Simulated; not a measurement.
# InSe: energy landscapes

This session takes InSe and sets out to disturb the structure and relax it again and break the symmetry and see whether a relaxation comes back.

Method: DFT LDA, scalar-relativistic, plane waves, PAW.

2 further runs of the same task are left out: 2 that didn't finish. Runs told in other sessions of the task aren't counted.

## Step 1: The structure to begin with

The structure is hexagonal, space group P-6m2 (No. 187). Conventional cell: a = 3.972 Å, b = 3.972 Å, c = 16.279 Å, α = 90.00°, β = 90.00°, γ = 120.00°. In (site symmetry 3m) is surrounded by 3 Se at 2.62 Å and 1 In at 2.74 Å. Se (site symmetry 3m) is surrounded by 3 In at 2.62 Å.

Coordinates:

```
In Se
1.0
     3.97214    0.00000    0.00000
    -1.98607    3.43998    0.00000
     0.00000    0.00000   16.27863
In Se
4 4
Direct
  0.00000 0.00000 0.58422
  0.00000 0.00000 0.41578
  0.33333 0.66667 0.91578
  0.33333 0.66667 0.08422
  0.66667 0.33333 0.83785
  0.66667 0.33333 0.16215
  0.33333 0.66667 0.66208
  0.33333 0.66667 0.33792
```

It goes back to an entry of the Materials Project, which need not be the stable form.

This cell was relaxed beforehand with the same method: volume 27.80 Å³/atom, gap on the mesh 0.19 eV.

## Step 2: The undisturbed cell

Input file input.yaml:

```yaml
crystal:
  lattice:
    - [3.9721411183, 0.0, 0.0]
    - [-1.9860705592, 3.4399751159, 0.0]
    - [0.0, 0.0, 16.2786284895]
  atoms:
    - { symbol: In, position: [0.0, 0.0, 0.584216083] }
    - { symbol: In, position: [0.0, 0.0, 0.415783917] }
    - { symbol: In, position: [0.3333333333, 0.6666666667, 0.9157800908] }
    - { symbol: In, position: [0.3333333333, 0.6666666667, 0.0842199092] }
    - { symbol: Se, position: [0.6666666667, 0.3333333333, 0.8378455367] }
    - { symbol: Se, position: [0.6666666667, 0.3333333333, 0.1621544633] }
    - { symbol: Se, position: [0.3333333333, 0.6666666667, 0.6620826112] }
    - { symbol: Se, position: [0.3333333333, 0.6666666667, 0.3379173888] }
basis:
  ecutwfc: 420
kpoints:
  mp_grid: { grid: [12, 12, 2] }
hamiltonian:
  xc: lda
scf:
  occupations: { method: gaussian, width: 0.03 }
output:
  forces: true
  stress: true
  eigenvalues: true
```

Command:

```console
$ dft run input.yaml --threads 2 --pin off --max-ram 5120MiB --backend cpu --events-out ev --progress --plain --runs-dir out
```

The log of the run, shortened:

```text
Warning: RAYON_NUM_THREADS=2 ignored (pool sized by the plan → 2); use --threads N
[...]
Pseudopotentials: kind: paw
Pseudopotential: In, paw, valence charge 13, recommended cutoff 420 eV (normal), In.paw
Pseudopotential: Se, paw, valence charge 16, recommended cutoff 420 eV (normal), Se.paw
Functional definition: SPW92
[...]
Crystal: 8 atoms, lattice volume = 222.432 Å³
Basis set: ecut = 420 eV, 4387 PW (Γ)
Bands: 70, of which v1, the nominal top of the filled ones, is band 58 counted from 1 (57 counted from 0)
Symmetry: 12 space group operations
Space group: P-6m2 (ITA 187), of the structure as read, at distance tolerance 6.1e-5 Å
k-points: 38 of 288 (time reversal used)
[...]
E sigma→0 (E₀):  -43365.503686 eV
Fermi energy:    7.805533 eV
[...]
--- Forces (eV/Å), atoms counted from 1 ---
  atom   1  In     0.00000000     0.00000000     0.00009221
  atom   2  In     0.00000000     0.00000000    -0.00009221
  atom   3  In    -0.00000000     0.00000000     0.00001894
  atom   4  In     0.00000000     0.00000000    -0.00001894
  atom   5  Se     0.00000000    -0.00000000    -0.00062099
  atom   6  Se     0.00000000    -0.00000000     0.00062099
  atom   7  Se    -0.00000000    -0.00000000     0.00049811
  atom   8  Se     0.00000000    -0.00000000    -0.00049811
[...]
--- Stress (GPa, compression-positive) ---
       -0.003253       0.000000       0.000000
       -0.000000      -0.003253       0.000000
        0.000000       0.000000      -0.013603
  P = ⅓ Tr σ = -0.0067 GPa (-0.067 kbar)
--- Band table (eV; the first three rows and the last of 38) ---
[...]
```

It took 11 s on 2 threads of Intel Xeon 6975P-C (Granite Rapids), shared host; peak memory 0.76 GiB.

The reference gives a free energy of -43365.5037 eV, pressure -0.01 GPa, largest force 0.001 eV/Å and gap on the mesh 0.19 eV.

## Step 3: A further run, with the input changed

input.yaml: that of step 2 with these lines changed.

```diff
@@ -15,3 +15,3 @@
 basis:
-  ecutwfc: 420
+  ecutwfc: 30
 kpoints:
@@ -22,5 +22,6 @@
   occupations: { method: gaussian, width: 0.03 }
+  max_iter: 80
 output:
   forces: true
+  eigenvalues: true
   stress: true
-  eigenvalues: true
```

Command:

```console
$ dft run input.yaml --threads 2 --pin off --max-ram 5120MiB --backend cpu --events-out ev --progress --plain --runs-dir out
```

The log of the run, shortened:

```text
Warning: basis.ecutwfc = 30 eV is below the records' recommended 420 eV, and the density's cutoff is lower with it unless basis.ecutrho_ratio is high enough to keep the records' density cutoff: compare with a run at a higher cutoff
Warning: RAYON_NUM_THREADS=2 ignored (pool sized by the plan → 2); use --threads N
[...]
Pseudopotentials: kind: paw
Pseudopotential: In, paw, valence charge 13, recommended cutoff 420 eV (normal), In.paw
Pseudopotential: Se, paw, valence charge 16, recommended cutoff 420 eV (normal), Se.paw
Functional definition: SPW92
[...]
  atom   3  In    -0.00000000    -0.00000000    80.01014942
  atom   4  In     0.00000000    -0.00000000   -80.01014942
  atom   5  Se    -0.00000000    -0.00000000  -119.15822810
  atom   6  Se    -0.00000000    -0.00000000   119.15822810
  atom   7  Se     0.00000000    -0.00000000   119.49852710
  atom   8  Se     0.00000000    -0.00000000  -119.49852710
[...]
--- Stress (GPa, compression-positive) ---
    -1551.797514       0.000000       0.000000
        0.000000   -1551.797514       0.000000
        0.000000       0.000000   -1744.428702
  P = ⅓ Tr σ = -1616.0079 GPa (-16160.079 kbar)
--- Band table (eV; the first three rows and the last of 38) ---
[...]
```

Wall time 1.4 s (2 threads of Intel Xeon 6975P-C (Granite Rapids), shared host); peak memory 0.35 GiB.

## Step 4: Checking the result

The run converged and reported no error, with warnings (cutoff below recommended). It gives a pressure of -1616 GPa and a largest force of 119.5 eV/Å, far from the sound run.

In the input, basis.ecutwfc is 30. With so few plane waves the basis is incomplete by a wide margin. The potentials' recommended cutoff is 420 eV.

The way back: set basis.ecutwfc to 420.

```
    run     ending     energy change  pressure (GPa)  gap (eV)  force (eV/Å)  cycles   time
 step 2  converged                 0             0.0      0.19          0.00       8   11 s
altered  converged  +1306.22 eV/atom         -1616.0      0.00        119.50      10  1.4 s
```

Changing the cutoff moves the energy by +1306.22 eV/atom, and the pressure goes from 0.0 to -1616.0 GPa, the gap on the mesh closes (it was 0.19 eV) and the largest force goes from 0.00 to 119.50 eV/Å. The lower cutoff gives the higher energy: the smaller basis describes the state less well. The log warns that the cutoff is under what these potentials recommend, so the shift is basis error. Cost: 10 SCF cycles against 8, 1.4 s against 11 s.

## Step 5: Breaking the symmetry

All atoms moved at random, sigma 0.1 Å a component. Displacements in the unstrained cell, with the mean shift removed:

```
atom  ux (Å)  uy (Å)  uz (Å)
 In1  -0.028   0.119  -0.129
 In2  -0.064   0.008  -0.028
 In3   0.075  -0.118  -0.014
 In4   0.052   0.126   0.035
 Se5  -0.036  -0.010  -0.039
 Se6  -0.004  -0.073   0.114
 Se7  -0.037  -0.222  -0.026
 Se8   0.041   0.168   0.087
```

## Step 6: The disturbed cell, one point

Input file input.yaml:

```yaml
crystal:
  lattice:
    - [3.9721411183, 0.0, 0.0]
    - [-1.9860705592, 3.4399751159, 0.0]
    - [0.0, 0.0, 16.2786284895]
  atoms:
    - { symbol: In, position: [0.0103479731, 0.0347375274, 0.5762816231] }
    - { symbol: In, position: [-0.0149049296, 0.0024649523, 0.4140944093] }
    - { symbol: In, position: [0.3351006176, 0.6325021337, 0.9149481694] }
    - { symbol: In, position: [0.3647911966, 0.7033889398, 0.0863462975] }
    - { symbol: Se, position: [0.6560814332, 0.3304507267, 0.8354485151] }
    - { symbol: Se, position: [0.6551850531, 0.3121396902, 0.1691318519] }
    - { symbol: Se, position: [0.2918328811, 0.6020563536, 0.6604893241] }
    - { symbol: Se, position: [0.3682324416, 0.7155930096, 0.3432598095] }
basis:
  ecutwfc: 420
kpoints:
  mp_grid: { grid: [12, 12, 2] }
hamiltonian:
  xc: lda
scf:
  occupations: { method: gaussian, width: 0.03 }
output:
  forces: true
  stress: true
  eigenvalues: true
```

Command:

```console
$ dft run input.yaml --threads 2 --pin off --max-ram 5120MiB --backend cpu --events-out ev --progress --plain --runs-dir out
```

The log of the run, shortened:

```text
Warning: RAYON_NUM_THREADS=2 ignored (pool sized by the plan → 2); use --threads N
[...]
Pseudopotentials: kind: paw
Pseudopotential: In, paw, valence charge 13, recommended cutoff 420 eV (normal), In.paw
Pseudopotential: Se, paw, valence charge 16, recommended cutoff 420 eV (normal), Se.paw
Functional definition: SPW92
[...]
Crystal: 8 atoms, lattice volume = 222.432 Å³
Basis set: ecut = 420 eV, 4387 PW (Γ)
[...]
  atom   5  Se     0.72136287    -0.52944114     0.04482357
  atom   6  Se     0.13434823     1.09468582    -0.23219229
  atom   7  Se     0.00555153     2.17307994     0.25295361
  atom   8  Se    -1.08144757    -1.09567779    -1.05991974
[...]
--- Stress (GPa, compression-positive) ---
        0.381797       0.088456       0.392511
        0.088455       1.568654       4.501117
        0.392511       4.501116       1.608327
  P = ⅓ Tr σ = 1.1863 GPa (11.863 kbar)
--- Band table (eV; the first three rows and the last of 148) ---
[...]
```

Run time: 45 s. Hardware: 2 threads of Intel Xeon 6975P-C (Granite Rapids), shared host; peak memory 1.6 GiB.

(Continued in part 2 of 3.)
